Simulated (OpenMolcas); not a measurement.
**Mo⁴⁺ among point charges: CASSCF and CASPT2 levels and susceptibility**

Aim: the splitting of the states of Mo⁴⁺ in the field of 4 point charges, its lowest levels with spin-orbit coupling and its magnetic susceptibility.

Method: state-averaged CASSCF and CASPT2, spin-orbit coupling by RASSI with atomic mean-field integrals. Code: OpenMolcas 26.06.

### Step 1. What is computed

- Species: Mo⁴⁺ (molybdenum, Z = 42, 38 electrons)
- Basis: ANO-RCC-VDZP [6s5p3d1f], 43 functions
- Scalar Hamiltonian: DKH2, point nucleus
- Inactive shells: 1s 2s 2p 3s 3p 3d 4s 4p
- Active space: 2 electrons in 5 orbitals (4d)
- Some configurations of this space: 4d²
- Orbitals: optimised for each spin and parity, averaged over all roots

The outer shells:

4d2
```
4d [↑ ][↑ ][  ][  ][  ]
```

The ion sits among 4 point charges of -1.2 e arranged as a tetrahedron (Td), 1.96 Å from the ion.

The work runs as a chain of OpenMolcas steps in one folder; each step below is one input file. Labels, J, g values, rates, χT and fits are worked out afterwards by a script from the matrices that RASSI stores.

### Step 2. One- and two-electron integrals

a.inp reads:

```
&GATEWAY
Coord
1

Mo 0.0 0.0 0.0
Basis=ANO-RCC-VDZP
Group=NoSym
NoMove
AngMom=0.0 0.0 0.0
AMFI
XField
4 Angstrom 0
1.131607 1.131607 1.131607 -1.200000
1.131607 -1.131607 -1.131607 -1.200000
-1.131607 1.131607 -1.131607 -1.200000
-1.131607 -1.131607 1.131607 -1.200000
&SEWARD
```

Launch:

```bash
OMP_NUM_THREADS=1 MOLCAS_MEM=1689 MOLCAS_PROJECT=a pymolcas a.inp > a.log
```

The program printed:

```text
Basis set label: MO.ANO-RCC...6S5P3D1F.

      Electronic valence basis set:
      ------------------
      Associated Effective Charge  42.000000 au
      Associated Actual Charge     42.000000 au
      Nuclear Model: Point charge

      Shell  nPrim  nBasis  Cartesian Spherical Contaminant
         s      21       6        X
         p      18       5        X
         d      13       3                 X
         f       6       1                 X
                  Relativistic Douglas-Kroll-Hess integrals:
                    - DKH order of Hamiltonian: 2
                    - DKH order of Properties : 0
                  Atomic mean-field integrals
```

### Step 3. Reference wave functions, triplets, 10 roots

a.inp reads:

```
&RASSCF
FileOrb=start.orb
Symmetry=1
Spin=3
nActEl=2 0 0
Inactive=18
Ras2=5
CIRoot=10 10 1
SDav=10
CIMx=300
Iter=120 100
PrWF=0.3
OrbListing=Nothing
MaxOrb=0
>>> COPY $Project.JobIph JOB001
```

start.orb holds the contracted functions of the basis, ordered by shell, or the orbitals of the step before.

The program printed (excerpt; [...] marks lines left out):

```text
[...]
      Number of active orbitals                  5
[...]
      Spin quantum number                      1.0
[...]
      Active orbitals                            5
[...]
      Number of CSFs                            10
      Number of root(s) required                10
[...]
      Convergence after  7 iterations
[...]
      Natural orbitals and occupation numbers for root  1
      sym 1:   0.000000   1.000000  -0.000000   0.000000   1.000000
      Natural orbitals and occupation numbers for root  2
      sym 1:  -0.000000   0.117265   0.117265   0.882735   0.882735
      Natural orbitals and occupation numbers for root  3
      sym 1:   0.988135   0.011865   0.988135  -0.000000   0.011865
::    RASSCF root number  1 Total energy:  -4047.70606774
::    RASSCF root number  2 Total energy:  -4047.69237594
::    RASSCF root number  3 Total energy:  -4047.69237594
[...]
::    RASSCF root number  7 Total energy:  -4047.68204846
::    RASSCF root number  8 Total energy:  -4047.63055651
::    RASSCF root number  9 Total energy:  -4047.63055651
::    RASSCF root number 10 Total energy:  -4047.63055651
```

### Step 4. Reference wave functions, singlets, 15 roots

a.inp reads:

```
&RASSCF
FileOrb=start.orb
Symmetry=1
Spin=1
nActEl=2 0 0
Inactive=18
Ras2=5
CIRoot=15 15 1
SDav=15
CIMx=300
Iter=120 100
PrWF=0.3
OrbListing=Nothing
MaxOrb=0
>>> COPY $Project.JobIph JOB002
```

The program printed (excerpt; [...] marks lines left out):

```text
[...]
      Number of active orbitals                  5
[...]
      Spin quantum number                      0.0
[...]
      Active orbitals                            5
[...]
      Number of CSFs                            15
      Number of root(s) required                15
[...]
      Convergence after  6 iterations
[...]
      Natural orbitals and occupation numbers for root  1
      sym 1:   0.881220   0.135421   0.002787   0.099352   0.881220
      Natural orbitals and occupation numbers for root  2
      sym 1:   0.022952   0.881220   0.155586   0.059021   0.881220
      Natural orbitals and occupation numbers for root  3
      sym 1:   0.641095   0.037402   0.357277   0.475474   0.488752
::    RASSCF root number  1 Total energy:  -4047.64882427
::    RASSCF root number  2 Total energy:  -4047.64882427
::    RASSCF root number  3 Total energy:  -4047.63675981
[...]
::    RASSCF root number 12 Total energy:  -4047.60441715
::    RASSCF root number 13 Total energy:  -4047.60441715
::    RASSCF root number 14 Total energy:  -4047.60441715
::    RASSCF root number 15 Total energy:  -4047.49311822
```

### Step 5. State interaction with spin-orbit coupling

a.inp reads:

```
&RASSI
NrOfJobIphs=2 10 15
1 2 3 4 5 6 7 8 9 10
1 2 3 4 5 6 7 8 9 10 11 12 13 14 15
IphNames
JOB001
JOB002
EJob
SpinOrbit
DIPRint=1.0
SOCoupling=1000.0
Subsets=2
Property=9
'ANGMOM' 1 'ANGMOM' 2 'ANGMOM' 3 'MLTPL  1' 1 'MLTPL  1' 2 'MLTPL  1' 3
'AMFI' 1 'AMFI' 2 'AMFI' 3
SOProperty=3
'ANGMOM' 1 'ANGMOM' 2 'ANGMOM' 3
```

Launch:

```bash
OMP_NUM_THREADS=1 MOLCAS_MEM=1689 MOLCAS_PROJECT=a pymolcas a.inp > a.log
```

The program printed:

```text
SPIN-FREE ENERGIES:
  (Shifted by EMIN (a.u.) =      -4047.7060677426)

 SF State       Relative EMIN(au)   Rel lowest level(eV)    D:o, cm**(-1)      L_eff

     1             0.0000000000        0.0000000000              0.0000         3.0
     2             0.0136918023        0.3725729202           3005.0033         3.0
     3             0.0136918023        0.3725729202           3005.0033         3.0
     4             0.0136918023        0.3725729202           3005.0033         3.0
     5             0.0240192838        0.6535980081           5271.6235         3.0
     6             0.0240192838        0.6535980081           5271.6235         3.0
     7             0.0240192838        0.6535980081           5271.6235         3.0
    11             0.0572434716        1.5576742145          12563.4898         2.3
    12             0.0572434716        1.5576742145          12563.4898         2.3
    13             0.0693079310        1.8859648809          15211.3326         2.1
    14             0.0693079310        1.8859648809          15211.3326         2.1
    15             0.0693079310        1.8859648809          15211.3326         2.1
    10             0.0755112286        2.0547652078          16572.7991         1.0
     8             0.0755112286        2.0547652078          16572.7991         1.0
     9             0.0755112286        2.0547652078          16572.7991         1.0
    16             0.0871963721        2.3727341604          19137.3916         4.0
    17             0.0915670644        2.4916667555          20096.6477         4.0
    18             0.0915670644        2.4916667555          20096.6477         4.0
    19             0.0915670644        2.4916667555          20096.6477         4.0
    20             0.0987620417        2.6874520621          21675.7627         3.8
    21             0.0987620417        2.6874520621          21675.7627         3.8
    22             0.1016505936        2.7660535653          22309.7266         3.9
    23             0.1016505936        2.7660535653          22309.7266         3.9
    24             0.1016505936        2.7660535653          22309.7266         3.9
    25             0.2129495262        5.7946518089          46737.0188         0.2
     Dipole printing threshold changed to   1.00000000E+00

++ Dipole transition strengths (spin-free states):
   -----------------------------------------------
     for osc. strength at least  1.00000000E+00

  ( Max oscillator strength is only    5.8901121780206508E-005 )
--
Eigenvalues of complex Hamiltonian:
   -----------------------------------
  (Shifted by EMIN (a.u.) =      -4047.7060677426)

 SO State       Relative EMIN(au)   Rel lowest level(eV)    D:o, cm**(-1)     J-value

     1            -0.0028466139        0.0000000000              0.0000         2.0
     2            -0.0028466139        0.0000000000              0.0000         2.1
     3            -0.0028466139        0.0000000000              0.0000         2.1
     4             0.0092348774        0.3287541258           2651.5808         1.6
     5             0.0092348774        0.3287541258           2651.5808         1.9
     6             0.0115917721        0.3928884974           3168.8594         2.4
     7             0.0128938268        0.4283192116           3454.6274         2.6
     8             0.0128938268        0.4283192116           3454.6274         2.5
     9             0.0128938268        0.4283192116           3454.6274         2.5
    10             0.0134949361        0.4446762288           3586.5557         2.3
    11             0.0134949361        0.4446762288           3586.5557         2.8
    12             0.0134949361        0.4446762288           3586.5557         2.3
    13             0.0227075154        0.6953632825           5608.4831         2.7
    14             0.0227075154        0.6953632825           5608.4831         2.6
    15             0.0227075154        0.6953632825           5608.4831         2.6
    16             0.0251880511        0.7628620982           6152.8978         2.9
    17             0.0251880511        0.7628620982           6152.8978         3.2
    18             0.0280934998        0.8419233851           6790.5701         2.4
    19             0.0280934998        0.8419233851           6790.5701         3.4
    20             0.0280934998        0.8419233851           6790.5701         3.3
    21             0.0298736978        0.8903650398           7181.2783         3.1
    22             0.0568198516        1.6236072383          13095.2755         1.6
    23             0.0568198516        1.6236072383          13095.2755         2.0
    24             0.0664309638        1.8851389235          15204.6708         1.8
    25             0.0664309638        1.8851389235          15204.6708         1.5
    26             0.0664309638        1.8851389235          15204.6708         1.5
    27             0.0706875775        2.0009672834          16138.8895         0.2
    28             0.0734586321        2.0763715202          16747.0657         0.8
    29             0.0734586321        2.0763715202          16747.0657         0.7
    30             0.0734586321        2.0763715202          16747.0657         0.9
    31             0.0787789378        2.2211444158          17914.7379         2.0
    32             0.0787789378        2.2211444158          17914.7379         1.2
    33             0.0809487207        2.2801872159          18390.9502         1.3
    34             0.0809487207        2.2801872159          18390.9502         1.7
    35             0.0809487207        2.2801872159          18390.9502         1.8
    36             0.0875358571        2.4594323286          19836.6595         3.2
    37             0.0918423412        2.5766177304          20781.8235         2.6
    38             0.0918423412        2.5766177304          20781.8235         3.7
    39             0.0918423412        2.5766177304          20781.8235         3.1
    40             0.0992061099        2.7769960847          22397.9839         3.1
    41             0.0992061099        2.7769960847          22397.9839         2.9
Weights of the five most important spin-orbit-free states for each spin-orbit state.

 SO State  Total energy (au)           Spin-free states, spin, and weights
 -------------------------------------------------------------------------------------------------------
    1        -0.002847       1 1.0  0.8370    4 1.0  0.0730    3 1.0  0.0440    2 1.0  0.0351   14 0.0  0.0040
    2        -0.002847       1 1.0  0.8370    3 1.0  0.0603    2 1.0  0.0539    4 1.0  0.0380    5 1.0  0.0026
    3        -0.002847       1 1.0  0.8370    2 1.0  0.0631    3 1.0  0.0479    4 1.0  0.0411   15 0.0  0.0026
    4         0.009235       3 1.0  0.3337    4 1.0  0.2841    7 1.0  0.1374    6 1.0  0.1035    5 1.0  0.0647
    5         0.009235       2 1.0  0.3925    4 1.0  0.1666    5 1.0  0.1390    3 1.0  0.1170    6 1.0  0.1002
    6         0.011592       3 1.0  0.3333    4 1.0  0.3333    2 1.0  0.3333    1 1.0  0.0000    6 1.0  0.0000
    7         0.012894       2 1.0  0.3299    4 1.0  0.3298    1 1.0  0.1493    6 1.0  0.0914    7 1.0  0.0796
    8         0.012894       3 1.0  0.3299    4 1.0  0.3288    1 1.0  0.1493    6 1.0  0.0877    5 1.0  0.0776
    9         0.012894       3 1.0  0.3299    2 1.0  0.3287    1 1.0  0.1493    5 1.0  0.0934    7 1.0  0.0858
   10         0.013495       3 1.0  0.4603    4 1.0  0.3875    2 1.0  0.0726    5 1.0  0.0352    6 1.0  0.0324
   11         0.013495       4 1.0  0.4606    2 1.0  0.4587    6 1.0  0.0394    7 1.0  0.0340    5 1.0  0.0058
   12         0.013495       3 1.0  0.4590    2 1.0  0.3891    4 1.0  0.0723    5 1.0  0.0382    7 1.0  0.0336
```

Time for these steps: 5.1 s (1 thread, shared host).

States without spin-orbit coupling:

```tsv
state	degeneracy	E (cm-1)	free-ion L (%)
3A2	1	0	F (100)
3T2	3	3005	F (100)
3T1	3	5272	F (99)
1E	2	12563	D (87)
1T2	3	15211	D (95)
3T1	3	16573	P (99)
1A1	1	19137	G (99)
1T1	3	20097	G (100)
1E	2	21676	G (87)
1T2	3	22310	G (95)
1A1	1	46737	S (99)
```

With spin-orbit coupling:

```
E (cm-1)  Degeneracy  Label  2S+1
     0.0           3     T2     3
    2652           2      E     3
    3169           1     A2     3
    3455           3     T2     3
    3587           3     T1     3
    5608           3     T2     3
    6153           2      E     3
    6791           3     T1     3
    7181           1     A1     3
   13095           2      E     1
   15205           3     T2     1
   16139           1     A1     3
   16747           3     T1     3
   17915           2      E     3
   18391           3     T2     3
   19837           1     A1     1
   20782           3     T1     1
   22398           2      E     1
   22999           3     T2     1
   47522           1     A1     1
```

Powder χT (cm³ K/mol): 0.16 at 2 K, 0.16 at 5 K, 0.16 at 10 K, 0.17 at 20 K, 0.18 at 50 K, 0.21 at 100 K, 0.24 at 150 K, 0.26 at 200 K, 0.29 at 250 K, 0.32 at 300 K.

A ligand-field fit to the states below 45000 cm-1 gives 10Dq = -3070 cm-1, B = 853 cm-1 and C = 3453 cm-1 (C/B = 4.05), with a deviation of 50 cm-1.

Orbitals of the lowest block (energies include the constant potential of the surroundings):

```tsv
shell	space	energy (hartree)	mean occupation	⟨r²⟩ (bohr²)
1s	inactive	-739.2137	2.000	0.00163
2s	inactive	-107.6549	2.000	0.0277
2p	inactive	-96.1095	6.000	0.0219
3s	inactive	-19.9536	2.000	0.208
3p	inactive	-16.0565	6.000	0.213
3d	inactive	-9.6942	10.000	0.205
4s	inactive	-3.3621	2.000	1.38
4p	inactive	-2.1750	6.000	1.64
4d	RAS2		2.000	2.76
```

(Continued in part 2 of 2.)

Of two timed runs behind this, the shorter took 2.6 s of wall time and the longer 5.1 s, on one thread (processor not recorded).
